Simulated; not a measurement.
# AlBr2F: a few dozen steps of dynamics

What does AlBr2F do in its first 25 fs with a Nosé-Hoover thermostat, with the temperature set to 300 K?

Method: BLYP/def2-SVP with D4 dispersion; program: unnamed code, Gaussian basis.

### 1 Structure used throughout

An earlier PBE0-D4 in a triple-zeta def2 set relaxation fixed the geometry.

SMILES `[F][Al]([Br])[Br]`, 4 atoms, charge 0, spin multiplicity 1.

Atoms are counted from 1 here; the program's logs count them from 0.

Bond lengths: F1–Al2 1.634 Å, Al2–Br3 2.222 Å, Al2–Br4 2.222 Å. Angles: F1–Al2–Br3 119.0°, F1–Al2–Br4 119.0°, Br3–Al2–Br4 122.1°.

### 2 The run

Input file in.yaml:

```yaml
crystal:
  periodic: [false, false, false]
  atoms:
    - {symbol: F, position_ang: [0.011560, 0.585656, 1.653158]}
    - {symbol: Al, position_ang: [0.013604, 0.028871, 0.116754]}
    - {symbol: Br, position_ang: [1.421550, -1.599344, -0.436099]}
    - {symbol: Br, position_ang: [-1.391214, 0.924416, -1.354114]}
basis:
  gaussian: {orbitals: def2-SVP}
magnetization: {spin_polarized: true, initial_magnetization: 0}
hamiltonian: {xc: {name: BLYP}, dispersion: d4}
md: {timestep: 0.5 fs, n_steps: 50, ensemble: nvt_nose_hoover, temperature: 300, initial_velocities: maxwell_boltzmann, seed: 327}
```

Run with:

```sh
$ dft run in.yaml --threads 4 --pin off --events-out ev --progress --plain --max-ram 10444MiB
```

What it wrote:

```text
Functional definition: BLYP
  name "BLYP"
  cite "Becke, Phys. Rev. A 38, 3098 (1988) doi:10.1103/PhysRevA.38.3098"
  cite "Lee, Yang & Parr, Phys. Rev. B 37, 785 (1988) doi:10.1103/PhysRevB.37.785"
  parameter beta = 0.0042
  parameter a = 0.04918
  parameter b = 0.132
  parameter c = 0.2533
  parameter d = 0.349
  exchange = b88_x(beta = beta)
  correlation = lyp_c(a = a, b = b, c = c, d = d)
1031 factors; their error is unknown
mean field evaluation 1: about -149389.3484 eV, gradient 2.9e1 eV
mean field evaluation 2: about -149370.6111 eV, gradient 8.1e1 eV
mean field evaluation 4: about -149391.9971 eV, gradient 4.6e0 eV
mean field evaluation 8: about -149391.9644 eV, gradient 1.0e-1 eV
mean field -149391.96447896 eV, -5490.0534330912 hartree, gradient 4.8e-5 eV, S^2 0.000000; 0 other end points of the search recorded, 0 dependent functions left out
the calculation of the forces begins
reference -149391.96479555 eV, -5490.0534447257 hartree; 46, 46 occupied and 50, 50 virtual orbitals, 1031 factors
md step     0: t =     0.00 fs  T =   300.0 K  F+E_penalty+E_count = -149392.21697462 eV  E_kin = 0.077556 eV  conserved = -149392.13941862 eV  (25 SCF iters)
these checks for a lower state are left out or cut short: starts, cluster_reference, orbital_swaps, neighbouring_geometries, increment
1031 factors; their error is unknown
mean field evaluation 16: about -149391.9663 eV, gradient 1.2e-1 eV
mean field -149391.96637906 eV, -5490.0535029185 hartree, gradient 5.2e-5 eV, S^2 0.000000; 0 other end points of the search recorded, 0 dependent functions left out
the calculation of the forces begins
reference -149391.96669574 eV, -5490.0535145564 hartree; 46, 46 occupied and 50, 50 virtual orbitals, 1031 factors
md step     1: t =     0.50 fs  T =   306.7 K  F+E_penalty+E_count = -149392.21869814 eV  E_kin = 0.079280 eV  conserved = -149392.13941851 eV  (21 SCF iters)
these checks for a lower state are left out or cut short: starts, cluster_reference, orbital_swaps, neighbouring_geometries, increment
1031 factors; their error is unknown
mean field -149391.96835976 eV, -5490.0535757081 hartree, gradient 5.1e-5 eV, S^2 0.000000; 0 other end points of the search recorded, 0 dependent functions left out
the calculation of the forces begins
reference -149391.96867653 eV, -5490.0535873491 hartree; 46, 46 occupied and 50, 50 virtual orbitals, 1031 factors
md step     2: t =     1.00 fs  T =   313.6 K  F+E_penalty+E_count = -149392.22049575 eV  E_kin = 0.081077 eV  conserved = -149392.13941890 eV  (20 SCF iters)
[... from here on, the SCF cycles and remarks between the steps are left out ...]
md step     3: t =     1.50 fs  T =   320.8 K  F+E_penalty+E_count = -149392.22236305 eV  E_kin = 0.082943 eV  conserved = -149392.13941956 eV  (20 SCF iters)
md step     4: t =     2.00 fs  T =   328.3 K  F+E_penalty+E_count = -149392.22428988 eV  E_kin = 0.084868 eV  conserved = -149392.13942045 eV  (20 SCF iters)
md step     5: t =     2.50 fs  T =   335.9 K  F+E_penalty+E_count = -149392.22626079 eV  E_kin = 0.086837 eV  conserved = -149392.13942190 eV  (20 SCF iters)
md step     6: t =     3.00 fs  T =   343.6 K  F+E_penalty+E_count = -149392.22825445 eV  E_kin = 0.088827 eV  conserved = -149392.13942352 eV  (20 SCF iters)
md step     7: t =     3.50 fs  T =   351.3 K  F+E_penalty+E_count = -149392.23024543 eV  E_kin = 0.090814 eV  conserved = -149392.13942532 eV  (21 SCF iters)
md step     8: t =     4.00 fs  T =   358.8 K  F+E_penalty+E_count = -149392.23220472 eV  E_kin = 0.092769 eV  conserved = -149392.13942733 eV  (20 SCF iters)
md step     9: t =     4.50 fs  T =   366.2 K  F+E_penalty+E_count = -149392.23410056 eV  E_kin = 0.094658 eV  conserved = -149392.13942944 eV  (20 SCF iters)
md step    10: t =     5.00 fs  T =   373.1 K  F+E_penalty+E_count = -149392.23589964 eV  E_kin = 0.096450 eV  conserved = -149392.13943157 eV  (21 SCF iters)
md step    11: t =     5.50 fs  T =   379.5 K  F+E_penalty+E_count = -149392.23756819 eV  E_kin = 0.098110 eV  conserved = -149392.13943366 eV  (21 SCF iters)
md step    12: t =     6.00 fs  T =   385.3 K  F+E_penalty+E_count = -149392.23907311 eV  E_kin = 0.099605 eV  conserved = -149392.13943566 eV  (20 SCF iters)
md step    13: t =     6.50 fs  T =   390.3 K  F+E_penalty+E_count = -149392.24038290 eV  E_kin = 0.100903 eV  conserved = -149392.13943748 eV  (20 SCF iters)
md step    14: t =     7.00 fs  T =   394.5 K  F+E_penalty+E_count = -149392.24146863 eV  E_kin = 0.101977 eV  conserved = -149392.13943895 eV  (20 SCF iters)
md step    15: t =     7.50 fs  T =   397.6 K  F+E_penalty+E_count = -149392.24230519 eV  E_kin = 0.102799 eV  conserved = -149392.13944028 eV  (20 SCF iters)
md step    16: t =     8.00 fs  T =   399.8 K  F+E_penalty+E_count = -149392.24287150 eV  E_kin = 0.103350 eV  conserved = -149392.13944156 eV  (20 SCF iters)
md step    17: t =     8.50 fs  T =   400.8 K  F+E_penalty+E_count = -149392.24315057 eV  E_kin = 0.103612 eV  conserved = -149392.13944228 eV  (20 SCF iters)
md step    18: t =     9.00 fs  T =   400.6 K  F+E_penalty+E_count = -149392.24313122 eV  E_kin = 0.103574 eV  conserved = -149392.13944266 eV  (20 SCF iters)
md step    19: t =     9.50 fs  T =   399.3 K  F+E_penalty+E_count = -149392.24280731 eV  E_kin = 0.103230 eV  conserved = -149392.13944271 eV  (20 SCF iters)
md step    20: t =    10.00 fs  T =   396.8 K  F+E_penalty+E_count = -149392.24217801 eV  E_kin = 0.102580 eV  conserved = -149392.13944243 eV  (20 SCF iters)
md step    21: t =    10.50 fs  T =   393.1 K  F+E_penalty+E_count = -149392.24124774 eV  E_kin = 0.101627 eV  conserved = -149392.13944184 eV  (20 SCF iters)
md step    22: t =    11.00 fs  T =   388.3 K  F+E_penalty+E_count = -149392.24002589 eV  E_kin = 0.100382 eV  conserved = -149392.13944096 eV  (20 SCF iters)
md step    23: t =    11.50 fs  T =   382.4 K  F+E_penalty+E_count = -149392.23852650 eV  E_kin = 0.098858 eV  conserved = -149392.13943982 eV  (20 SCF iters)
md step    24: t =    12.00 fs  T =   375.5 K  F+E_penalty+E_count = -149392.23676779 eV  E_kin = 0.097074 eV  conserved = -149392.13943845 eV  (28 SCF iters)
md step    25: t =    12.50 fs  T =   367.7 K  F+E_penalty+E_count = -149392.23477162 eV  E_kin = 0.095053 eV  conserved = -149392.13943689 eV  (20 SCF iters)
md step    26: t =    13.00 fs  T =   359.0 K  F+E_penalty+E_count = -149392.23256295 eV  E_kin = 0.092818 eV  conserved = -149392.13943519 eV  (20 SCF iters)
md step    27: t =    13.50 fs  T =   349.7 K  F+E_penalty+E_count = -149392.23016919 eV  E_kin = 0.090399 eV  conserved = -149392.13943340 eV  (20 SCF iters)
md step    28: t =    14.00 fs  T =   339.7 K  F+E_penalty+E_count = -149392.22761948 eV  E_kin = 0.087823 eV  conserved = -149392.13943151 eV  (20 SCF iters)
md step    29: t =    14.50 fs  T =   329.3 K  F+E_penalty+E_count = -149392.22494461 eV  E_kin = 0.085122 eV  conserved = -149392.13942998 eV  (20 SCF iters)
md step    30: t =    15.00 fs  T =   318.5 K  F+E_penalty+E_count = -149392.22217470 eV  E_kin = 0.082327 eV  conserved = -149392.13942806 eV  (20 SCF iters)
md step    31: t =    15.50 fs  T =   307.4 K  F+E_penalty+E_count = -149392.21934097 eV  E_kin = 0.079469 eV  conserved = -149392.13942619 eV  (20 SCF iters)
md step    32: t =    16.00 fs  T =   296.2 K  F+E_penalty+E_count = -149392.21647355 eV  E_kin = 0.076578 eV  conserved = -149392.13942434 eV  (20 SCF iters)
md step    33: t =    16.50 fs  T =   285.0 K  F+E_penalty+E_count = -149392.21360210 eV  E_kin = 0.073683 eV  conserved = -149392.13942317 eV  (20 SCF iters)
md step    34: t =    17.00 fs  T =   273.9 K  F+E_penalty+E_count = -149392.21075290 eV  E_kin = 0.070812 eV  conserved = -149392.13942160 eV  (20 SCF iters)
md step    35: t =    17.50 fs  T =   263.0 K  F+E_penalty+E_count = -149392.20795184 eV  E_kin = 0.067990 eV  conserved = -149392.13942019 eV  (20 SCF iters)
md step    36: t =    18.00 fs  T =   252.4 K  F+E_penalty+E_count = -149392.20522179 eV  E_kin = 0.065240 eV  conserved = -149392.13941894 eV  (20 SCF iters)
md step    37: t =    18.50 fs  T =   242.1 K  F+E_penalty+E_count = -149392.20258297 eV  E_kin = 0.062582 eV  conserved = -149392.13941788 eV  (20 SCF iters)
md step    38: t =    19.00 fs  T =   232.2 K  F+E_penalty+E_count = -149392.20005262 eV  E_kin = 0.060035 eV  conserved = -149392.13941701 eV  (20 SCF iters)
md step    39: t =    19.50 fs  T =   222.8 K  F+E_penalty+E_count = -149392.19764482 eV  E_kin = 0.057611 eV  conserved = -149392.13941634 eV  (20 SCF iters)
md step    40: t =    20.00 fs  T =   214.0 K  F+E_penalty+E_count = -149392.19537040 eV  E_kin = 0.055321 eV  conserved = -149392.13941589 eV  (20 SCF iters)
md step    41: t =    20.50 fs  T =   205.7 K  F+E_penalty+E_count = -149392.19323688 eV  E_kin = 0.053174 eV  conserved = -149392.13941564 eV  (20 SCF iters)
md step    42: t =    21.00 fs  T =   197.9 K  F+E_penalty+E_count = -149392.19124843 eV  E_kin = 0.051173 eV  conserved = -149392.13941559 eV  (20 SCF iters)
md step    43: t =    21.50 fs  T =   190.8 K  F+E_penalty+E_count = -149392.18940595 eV  E_kin = 0.049318 eV  conserved = -149392.13941574 eV  (20 SCF iters)
md step    44: t =    22.00 fs  T =   184.2 K  F+E_penalty+E_count = -149392.18770718 eV  E_kin = 0.047609 eV  conserved = -149392.13941609 eV  (20 SCF iters)
md step    45: t =    22.50 fs  T =   178.1 K  F+E_penalty+E_count = -149392.18614682 eV  E_kin = 0.046039 eV  conserved = -149392.13941660 eV  (20 SCF iters)
md step    46: t =    23.00 fs  T =   172.5 K  F+E_penalty+E_count = -149392.18471677 eV  E_kin = 0.044601 eV  conserved = -149392.13941729 eV  (20 SCF iters)
md step    47: t =    23.50 fs  T =   167.4 K  F+E_penalty+E_count = -149392.18340636 eV  E_kin = 0.043283 eV  conserved = -149392.13941811 eV  (20 SCF iters)
md step    48: t =    24.00 fs  T =   162.7 K  F+E_penalty+E_count = -149392.18220263 eV  E_kin = 0.042073 eV  conserved = -149392.13941906 eV  (20 SCF iters)
md step    49: t =    24.50 fs  T =   158.4 K  F+E_penalty+E_count = -149392.18109070 eV  E_kin = 0.040955 eV  conserved = -149392.13942012 eV  (20 SCF iters)
these checks for a lower state are left out or cut short: starts, cluster_reference, orbital_swaps, neighbouring_geometries, increment
1031 factors; their error is unknown
mean field -149391.93746185 eV, -5490.0524402309 hartree, gradient 5.3e-5 eV, S^2 0.000000; 0 other end points of the search recorded, 0 dependent functions left out
the calculation of the forces begins
reference -149391.93778080 eV, -5490.0524519519 hartree; 46, 46 occupied and 50, 50 virtual orbitals, 1031 factors
1031 factors; their error is unknown
mean field -149391.93746185 eV, -5490.0524402309 hartree, gradient 5.3e-5 eV, S^2 0.000000; 1 other end points of the search recorded, 0 dependent functions left out
the calculation of the forces begins
reference -149391.93778080 eV, -5490.0524519519 hartree; 46, 46 occupied and 50, 50 virtual orbitals, 1031 factors
md step    50: t =    25.00 fs  T =   154.4 K  F+E_penalty+E_count = -149392.18005412 eV  E_kin = 0.039914 eV  conserved = -149392.13942125 eV  (28 SCF iters)
Total energy: -149392.18037307 eV, -5490.0613670535 hartree
Atom 0 at     0.016583     0.629097     1.782075 Å, force    -0.033836    -0.324739    -0.969632 eV/Å
Atom 1 at     0.000618     0.059692     0.175728 Å, force     0.240073    -0.138964     0.233169 eV/Å
Atom 2 at     1.453943    -1.637485    -0.451704 Å, force    -0.518242     0.626098     0.293839 eV/Å
Atom 3 at    -1.420417     0.941820    -1.389075 Å, force     0.312005    -0.162395     0.442623 eV/Å
Dipole moment:    -0.029562    -0.012909    -0.106881 e Å
```

Wall time 47 s (4 threads of Intel Xeon Platinum 8259CL at 2.50GHz, shared host).

### 3 Frames and traces

Every 4 steps, with energies from the start:

```
time (fs)  T (K)  potential (meV)  conserved (meV)  Al2–Br3 (Å)
      0.0    300              0.0             0.00        2.222
      2.0    328             -7.3             0.00        2.234
      4.0    359            -15.2            -0.01        2.245
      6.0    385            -22.1            -0.02        2.256
      8.0    400            -25.9            -0.02        2.265
     10.0    397            -25.2            -0.02        2.274
     12.0    376            -19.8            -0.02        2.282
     14.0    340            -10.6            -0.01        2.290
     16.0    296              0.5             0.00        2.297
     18.0    252             11.8             0.00        2.303
     20.0    214             21.6             0.00        2.309
     22.0    184             29.3             0.00        2.314
     24.0    163             34.8             0.00        2.319
```

Positions (Å) and forces (eV/Å) at 25.0 fs:

```xyz
4

F     0.017    0.629    1.782   -0.034   -0.325   -0.970
Al    0.001    0.060    0.176    0.240   -0.139    0.233
Br    1.454   -1.637   -0.452   -0.518    0.626    0.294
Br   -1.420    0.942   -1.389    0.312   -0.162    0.443
```

### 4 What came out

| quantity | value |
| --- | --- |
| length | 50 steps of 0.5 fs |
| temperature, first and last frame | 300, 154 K |
| temperature, second half | mean 247 K, from 154 to 368 K |
| swing of the potential | 63 meV |
| largest change of the conserved energy | 0.02 meV |
| range of Al2–Br3 | 2.222 to 2.321 Å |

What this shows: The temperature starts at 300 K and ranges from 154 to 401 K; in so small a system it swings widely. The conserved energy moves by 0.02 meV, 0.0 % of the potential's swing, so the step is short enough for this stretch. Al2–Br3 swings most, by 0.10 Å; no bond breaks. A run of 25 fs gives no averages.
